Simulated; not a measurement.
# NbN: stress in a strained cell

Aim: deform NbN (zz strain of +3 %) and compute stress, forces and field gradients with LAPW, PAW and all-electron datasets made for the crystal.

Computed with an electronic-structure code (DFT PBE, scalar-relativistic, unless a step's input says otherwise).

## (1) The structure to begin with

Symmetry: Fm-3m, No. 225, cubic system. Conventional cell: a = 4.389 Å, b = 4.389 Å, c = 4.389 Å, α = 90.00°, β = 90.00°, γ = 90.00°. Nb (site symmetry m-3m) has 6 N at 2.19 Å as nearest neighbours. Around N (site symmetry m-3m) lie 6 Nb at 2.19 Å.

Structure file:

```cif
data_structure
_symmetry_space_group_name_H-M 'Fm-3m'
_symmetry_Int_Tables_number 225
_cell_length_a 4.3890
_cell_length_b 4.3890
_cell_length_c 4.3890
_cell_angle_alpha 90.000
_cell_angle_beta 90.000
_cell_angle_gamma 90.000
_cell_volume 84.55
loop_
_atom_site_label
_atom_site_type_symbol
_atom_site_symmetry_multiplicity
_atom_site_Wyckoff_symbol
_atom_site_fract_x
_atom_site_fract_y
_atom_site_fract_z
_atom_site_occupancy
Nb1 Nb 4 b 0.50000 0.00000 0.00000 1
N1 N 4 a 0.00000 0.00000 0.00000 1
```

The file gives the conventional cell by its symmetry; the runs use the cell typed in the input.

Atoms are numbered in the order of the input: Nb1, N2.

## (2) The deformed structure

Space group Fm-3m before, I4/mmm after.

## (3) LAPW, all electrons

Input file input.yaml:

```yaml
crystal:
  lattice:
    - [0.0, 2.1945, 2.260335]
    - [2.1945, 0.0, 2.260335]
    - [2.1945, 2.1945, 0.0]
  atoms:
    - { symbol: Nb, position: [0.5, 0.5, 0.5] }
    - { symbol: "N", position: [0.0, 0.0, 0.0] }
kpoints:
  mp_grid: { grid: [13, 13, 13] }
  band_path:
    path:
      - [0.0, 0.0, 0.0]
      - [0.0, 0.5, 0.5]
      - [0.25, 0.75, 0.5]
      - [0.0, 0.5, 0.0]
      - [0.0, 0.0, 0.0]
      - [0.5, 0.5, 0.0]
      - [0.3678244886, 0.6321755114, 0.0]
      - [-0.3678244886, 0.3678244886, 0.0]
      - [0.0, 0.0, 0.0]
    npoints: 5
scf:
  occupations: { method: fermi_dirac, width: 0.08 }
hamiltonian:
  xc: pbe
  pseudopotentials: { kind: all_electron, lapw: { basis_error: 0.00025 } }
output:
  forces: true
  stress: true
  eigenvalues: true
```

On the command line:

```console
dft run input.yaml --threads 1 --pin off --max-ram 3072MiB --backend cpu --events-out ev --progress --plain --runs-dir out
```

The log of the run (excerpt; [...] marks lines left out):

```text
LAPW: plane waves up to 9.786 Å⁻¹, error target 2.5e-4 eV per atom; small_component_spin mean_spin; N in spheres of 1.003 Å, 7 of its electrons in bands, Dirac shells []; Nb in spheres of 1.191 Å, 31 of its electrons in bands, Dirac shells []
[...]
Pseudopotentials: kind: all_electron
Pseudopotential: Nb, LAPW, valence charge 31, Koelling and Harmon's equation, gaussian nucleus
Pseudopotential: N, LAPW, valence charge 7, Koelling and Harmon's equation, gaussian nucleus
Functional definition: PBE
[...]
Crystal: 2 atoms, lattice volume = 21.771 Å³
Basis set: ecut = 364.8875536386621 eV, 331 PW (Γ), exchange–correlation at level 2
Bands: 23, of which v1, the nominal top of the filled ones, is band 19 counted from 1 (18 counted from 0)
Symmetry: 16 space group operations
Space group: I4/mmm (ITA 139), of the structure as read, at distance tolerance 2.8e-5 Å
k-points: 196 of 2197
[...]
SCF iter   1: F=—  HF=-105441.190597 eV  |F-HF|=—  |Δ(HF+E_count)|=         —  Δρ=1.64e-1  dr2=7.38e0  ethr=1.94e-2  ⟨swp⟩=2.0  Hψ=54487  notcnv=0
[...]
the basis was enlarged: its passes take 505.3 KiB over the memory plan, 1 of 1 planned eigensolver slots
[...]
SCF iter  10: F=-105437.772664 eV  HF=-105437.772664 eV  |F-HF|=4.89e-9  |Δ(HF+E_count)|=   3.07e-7  Δρ=4.00e-6  dr2=2.07e-9  ethr=2.28e-9  ⟨swp⟩=2.0  Hψ=14809  notcnv=0
[...]
NSCF: frozen V_eff on 41 k-points
SCF converged after 10 iterations
Free energy (F): -105437.772664 eV
[...]
E sigma→0 (E₀):  -105437.762333 eV
Entropy (-TS):   -0.020662 eV (-10.331 meV/atom)
Fermi energy:    21.831998 eV
[...]
--- Forces (eV/Å), atoms counted from 1 ---
  atom   1  Nb     0.00000000    -0.00000000     0.00000000
  atom   2  N     -0.00000000    -0.00000000     0.00000000
[...]
--- Stress (GPa, compression-positive) ---
        3.179796       0.000000       0.000000
        0.000000       3.179796       0.000000
        0.000000       0.000000     -11.332042
  P = ⅓ Tr σ = -1.6575 GPa (-16.575 kbar)
--- Band table (eV; the first three rows and the last of 196) ---
[...]
```

It took 58 s on 1 thread of Arm Neoverse V1, shared host; peak memory 0.78 GiB.

Result: pressure -1.66 GPa; no gap.

## (4) PAW with frozen cores

Input file input.yaml:

```yaml
crystal:
  lattice:
    - [0.0, 2.1945, 2.260335]
    - [2.1945, 0.0, 2.260335]
    - [2.1945, 2.1945, 0.0]
  atoms:
    - { symbol: Nb, position: [0.5, 0.5, 0.5] }
    - { symbol: "N", position: [0.0, 0.0, 0.0] }
kpoints:
  mp_grid: { grid: [13, 13, 13] }
scf:
  occupations: { method: fermi_dirac, width: 0.08 }
hamiltonian:
  xc: pbe
  pseudopotentials: { kind: paw }
output:
  forces: true
  stress: true
  eigenvalues: true
  efg: { contact_densities: true }
```

On the command line:

```console
dft run input.yaml --threads 1 --pin off --max-ram 3072MiB --backend cpu --events-out ev --progress --plain --runs-dir out
```

The log of the run (excerpt; [...] marks lines left out):

```text
Nb: output.efg is read without spin–orbit coupling, which moves field gradients at and beside such atoms by some per cent and up to a factor of two; PAW files take it under magnetization.noncollinear and magnetization.spin_orbit
[...]
Pseudopotentials: kind: paw
Pseudopotential: Nb, paw, valence charge 13, recommended cutoff 420 eV (normal)
Pseudopotential: N, paw, valence charge 5, recommended cutoff 420 eV (normal)
Functional definition: PBE
[...]
Crystal: 2 atoms, lattice volume = 21.771 Å³
Basis set: ecut = 420 eV, 411 PW (Γ), exchange–correlation on 48×48×48 points (8 copies of the dense FFT grid, shifted against one another)
Bands: 13, of which v1, the nominal top of the filled ones, is band 9 counted from 1 (8 counted from 0)
Symmetry: 16 space group operations
Space group: I4/mmm (ITA 139), of the structure as read, at distance tolerance 2.8e-5 Å
k-points: 196 of 2197
[...]
  atom   1  Nb     0.00000000     0.00000000     0.00000000
  atom   2  N     -0.00000000     0.00000000    -0.00000000
[...]
--- Stress (GPa, compression-positive) ---
        3.225229       0.000000       0.000000
        0.000000       3.225229       0.000000
        0.000000      -0.000000     -11.289744
  P = ⅓ Tr σ = -1.6131 GPa (-16.131 kbar)
--- PAW observables at the nuclei: V_zz in 10²¹ V/m², potentials from the cell's mean, atoms counted from 1 ---
  atom   1  Nb V_zz =    +4.928995   η = 0.0000   by run symmetry: allowed
            electrostatic potential = -6144.773843 V   contact ρ = 540901.514102 e/Å³
  atom   2  N  V_zz =    +1.025348   η = 0.0000   by run symmetry: allowed
            electrostatic potential = -525.558174 V   contact ρ = 1414.549776 e/Å³
--- Band table (eV; the first three rows and the last of 196) ---
  k-point 0: bands = ["-36.3911", "-12.0860", "-12.0808", "-12.0808", "2.5561", "16.6653", "16.7808", "16.7808", "17.8528", "18.1752", "18.1752", "19.6269", "20.0320", "23.0804", "29.4012", "42.0023", "42.0023"]
[...]
```

Run time: 6.3 s. Hardware: 1 thread of Arm Neoverse V1, shared host; peak memory 0.37 GiB.

In short: pressure -1.61 GPa; no gap; Vzz Nb1 4.93 (η = 0.00), N2 1.03 (η = 0.00) (10²¹ V/m²).

## (5) All-electron PAW on datasets made for the crystal

Edit input.yaml of step 4 so:

```diff
@@ -14,3 +14,3 @@
   xc: pbe
-  pseudopotentials: { kind: paw }
+  pseudopotentials: { kind: all_electron, datasets: crystal }
 output:
```

On the command line:

```console
dft run input.yaml --threads 1 --pin off --max-ram 3072MiB --backend cpu --events-out ev --progress --plain --runs-dir out
```

The log of the run (excerpt; [...] marks lines left out):

```text
[...]
band count auto-derived: 15 (N_el = 18.0; filled up to band 9; 13 by the electrons, moments and atoms)
Nb: output.efg is read without spin–orbit coupling, which moves field gradients at and beside such atoms by some per cent and up to a factor of two; PAW files take it under magnetization.noncollinear and magnetization.spin_orbit
[...]
Pseudopotentials: kind: all_electron
Pseudopotential: Nb, paw, valence charge 13, recommended cutoff 360 eV (normal), Koelling and Harmon's equation, gaussian nucleus
Pseudopotential: N, paw, valence charge 5, recommended cutoff 360 eV (normal), Koelling and Harmon's equation, gaussian nucleus
Functional definition: PBE
[...]
Crystal: 2 atoms, lattice volume = 21.771 Å³
Basis set: ecut = 360 eV, 331 PW (Γ), exchange–correlation on 40×40×40 points (8 copies of the dense FFT grid, shifted against one another)
[...]
--- Forces (eV/Å), atoms counted from 1 ---
  atom   1  Nb     0.00000000     0.00000000     0.00000000
  atom   2  N     -0.00000000     0.00000000    -0.00000000
[...]
--- Stress (GPa, compression-positive) ---
        3.181837       0.000000       0.000000
        0.000000       3.181837      -0.000000
        0.000000       0.000000     -11.330099
  P = ⅓ Tr σ = -1.6555 GPa (-16.555 kbar)
--- PAW observables at the nuclei: V_zz in 10²¹ V/m², potentials from the cell's mean, atoms counted from 1 ---
  atom   1  Nb V_zz =    +5.060080   η = 0.0000   by run symmetry: allowed
            electrostatic potential = -6144.855245 V   contact ρ = 540961.393357 e/Å³
  atom   2  N  V_zz =    +1.024379   η = 0.0000   by run symmetry: allowed
            electrostatic potential = -525.602351 V   contact ρ = 1414.811286 e/Å³
--- Band table (eV; the first three rows and the last of 196) ---
  k-point 0: bands = ["-34.5625", "-10.2557", "-10.2502", "-10.2502", "4.3886", "18.4936", "18.6095", "18.6095", "19.6805", "20.0033", "20.0033", "21.4533", "21.8577", "24.9216"]
[...]
```

Run time: 21 s. Hardware: 1 thread of Arm Neoverse V1, shared host; peak memory 0.58 GiB.

Read from it: pressure -1.66 GPa; no gap; Vzz Nb1 5.06 (η = 0.00), N2 1.02 (η = 0.00) (10²¹ V/m²).

## (6) Side by side

Stress (GPa, compression positive):

| method | xx | yy | zz | yz | xz | xy |
| --- | --- | --- | --- | --- | --- | --- |
| LAPW | 3.18 | 3.18 | -11.33 | 0.00 | 0.00 | 0.00 |
| PAW | 3.23 | 3.23 | -11.29 | 0.00 | 0.00 | 0.00 |
| crystal datasets | 3.18 | 3.18 | -11.33 | 0.00 | 0.00 | 0.00 |

```
          method  pressure (GPa)  Vzz Nb1 (10²¹ V/m²)  Vzz N2 (10²¹ V/m²)  SCF cycles, all passes
            LAPW           -1.66                    –                   –                      10
             PAW           -1.61                 4.93                1.03                       6
crystal datasets           -1.66                 5.06                1.02                       9
```

## (7) What came out

```
                                 quantity                                              value
                                 pressure  LAPW -1.66, PAW -1.61, crystal datasets -1.66 GPa
largest shear or deviatoric stress (LAPW)                                           9.67 GPa
```

The largest part of the stress beyond the pressure is 9.67 GPa in size, in the zz component; the atoms are carried along and not relaxed. No run of the undeformed cell stands beside it, so the pressure holds what the given cell had before the change. PAW: stress within 0.05 GPa of LAPW. Crystal datasets: stress within 0.01 GPa of LAPW.
